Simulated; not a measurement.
# TiHO (doublet): inputs that go wrong at a displaced geometry (v1)

3 inputs are run for TiHO (doublet) as typed; the log has to tell whether the result can be used and what must change.

Program: an electronic-structure code, Gaussian basis. Level of theory: the settings change from run to run. These are calculated values, not measurements.

19 further runs of the same task are left out: 3 for a known fault of the program, 8 that didn't finish, 8 set aside as unsound or not needed. Runs told in other sessions of the task aren't counted.

## (1) What is computed

The geometry is a PBE0/def2-TZVP stationary point (not a proven minimum) with its atoms shifted at random (size 0.040 Å).

3 atoms, charge 0, spin multiplicity 2.

Atoms are counted from 1 here; the program's logs count them from 0.

Bond lengths: Ti1–O2 1.616 Å, Ti1–H3 1.797 Å. Angles: O2–Ti1–H3 117.8°.

## (2) Try 1

in.yaml

```yaml
crystal:
  periodic: [false, false, false]
  atoms:
    - {symbol: Ti, position_ang: [-0.000527, -0.071749, 0.379510]}
    - {symbol: O, position_ang: [-0.001360, 0.126303, -1.223995]}
    - {symbol: H, position_ang: [0.046604, 1.402510, 1.405996]}
basis:
  gaussian: {orbitals: def2-SVP}
correlation: {method: sc_nevpt2, electrons: outside_noble_gas, active_space: {window: {electrons: 3, orbitals: 3}}}
magnetization: {spin_polarized: true, initial_magnetization: 1}
```

Run with:

```bash
> dft run in.yaml --threads 1 --pin off --events-out ev --progress --plain --max-ram 2393MiB
```

Output:

```text
Error: invalid value for `correlation.active_space`: it starts from restricted Hartree–Fock orbitals; set hamiltonian.xc: hf without magnetization.spin_polarized
```

It took 0.03 s on 1 thread of Arm Neoverse N1, shared host.

What is wrong: The run was refused. An active space is asked on unrestricted orbitals. Cure: drop spin_polarized: true.

## (3) Try 2

in.yaml

```yaml
crystal:
  periodic: [false, false, false]
  atoms:
    - {symbol: Ti, position_ang: [-0.000527, -0.071749, 0.379510]}
    - {symbol: O, position_ang: [-0.001360, 0.126303, -1.223995]}
    - {symbol: H, position_ang: [0.046604, 1.402510, 1.405996]}
basis:
  gaussian: {orbitals: def2-SVP, point_charges: [{charge: -0.50, position_ang: [3.440, 0.549, -0.300]}]}
magnetization: {spin_polarized: false, initial_magnetization: 2}
hamiltonian: {xc: hf}
output: {forces: true, orbitals: {seedname: orbitals}}
```

The command is unchanged.

Output:

```text
Error: a molecule whose nuclei and cores have a total charge of 31 cannot have a net charge of 0 together with 2 unpaired electrons
```

Run time: 0.03 s. Hardware: 1 thread of Arm Neoverse N1, shared host.

**Diagnosis.** The run was refused. The number of unpaired electrons doesn't fit the electron count. To mend it, make charge and initial_magnetization agree.

## (4) Try 3

in.yaml

```yaml
crystal:
  periodic: [false, false, false]
  atoms:
    - {symbol: Ti, position_ang: [-0.000527, -0.071749, 0.379510]}
    - {symbol: O, position_ang: [-0.001360, 0.126303, -1.223995]}
    - {symbol: H, position_ang: [0.046604, 1.402510, 1.405996]}
basis:
  gaussian: {orbitals: def2-SVP, fitting: {mean_field: def2-universal-jkfit}}
magnetization: {spin_polarized: true, initial_magnetization: 9}
correlation: {method: bccd_t, electrons: valence}
```

Launched as before.

Output, shortened:

```text
Functional definition: HF
  name "HF"
  cite "Fock, Z. Phys. 61, 126 (1930) doi:10.1007/BF01340294"
  parent pbe
[...]
359 factors; integrals over basis functions are off by at most 3.8e-1 eV
[...]
mean field -25110.76518467 eV, -922.8035998487 hartree, gradient 2.3e-6 eV, S^2 24.756951; 28 other end points of the search recorded, 0 dependent functions left out
determinant -25110.76518467 eV, -922.8035998487 hartree, with singles and doubles -25118.72409541 eV, -923.0960844235 hartree
determinant -25110.69161160 eV, -922.8008960883 hartree, with singles and doubles -25119.00756073 eV, -923.1065015820 hartree
determinant -25110.66629764 eV, -922.7999658172 hartree, with singles and doubles -25118.75189267 eV, -923.0971059542 hartree
determinant -25110.47054515 eV, -922.7927720458 hartree, with singles and doubles -25118.73384067 eV, -923.0964425553 hartree
[...]
determinant -25110.31760664 eV, -922.7871516596 hartree, with singles and doubles -25118.68836521 eV, -923.0947713631 hartree
determinant -25110.24007160 eV, -922.7843022993 hartree, with singles and doubles -25118.95413780 eV, -923.1045383254 hartree
determinant -25110.17610732 eV, -922.7819516553 hartree, with singles and doubles -25118.88689247 eV, -923.1020671051 hartree
6 core orbitals not correlated: weight in the atoms' cores, before any rotation towards them, 1.000 or more for the frozen orbitals, at most 0.000 for the correlated occupied ones
reference -25110.69161160 eV, -922.8008960883 hartree; 14, 5 occupied and 30, 39 virtual orbitals, 359 factors
second order -7.39425077 eV of doubles, -0.00000000 eV of singles
cycle   1  -8.32029863 eV  change    1.5e-2 eV  update   1.8e-2
[...]
cycle  20  -8.31763467 eV  change   -5.3e-6 eV  update   2.1e-5
perturbative correction -0.19311548 eV, -0.0070968629 hartree
Total energy: -25119.20236175 eV, -923.1136603873 hartree
```

Wall time 81 s (1 thread of Arm Neoverse N1, shared host).

**Diagnosis.** The run converged, which proves nothing about the input. Far too many unpaired electrons are asked for. Its energy belongs to the state of multiplicity 10, not to the doublet that was meant. To mend it, set initial_magnetization to that of the wanted state.

## (5) Summary

| try | level | ended | cause | time |
| --- | --- | --- | --- | --- |
| 1 | NEVPT2(3,3)/def2-SVP | refused | an active space is asked on unrestricted orbitals | 0.03 s |
| 2 | HF (ROHF)/def2-SVP | refused | the number of unpaired electrons doesn't fit the electron count | 0.03 s |
| 3 | BCCD(T) on UHF/def2-SVP | converged | far too many unpaired electrons are asked for | 81 s |

2 refused, 1 converged. The input that converges on a wrong geometry or spin is the dangerous one: no error points at it, so geometry and ⟨S²⟩ have to be checked.
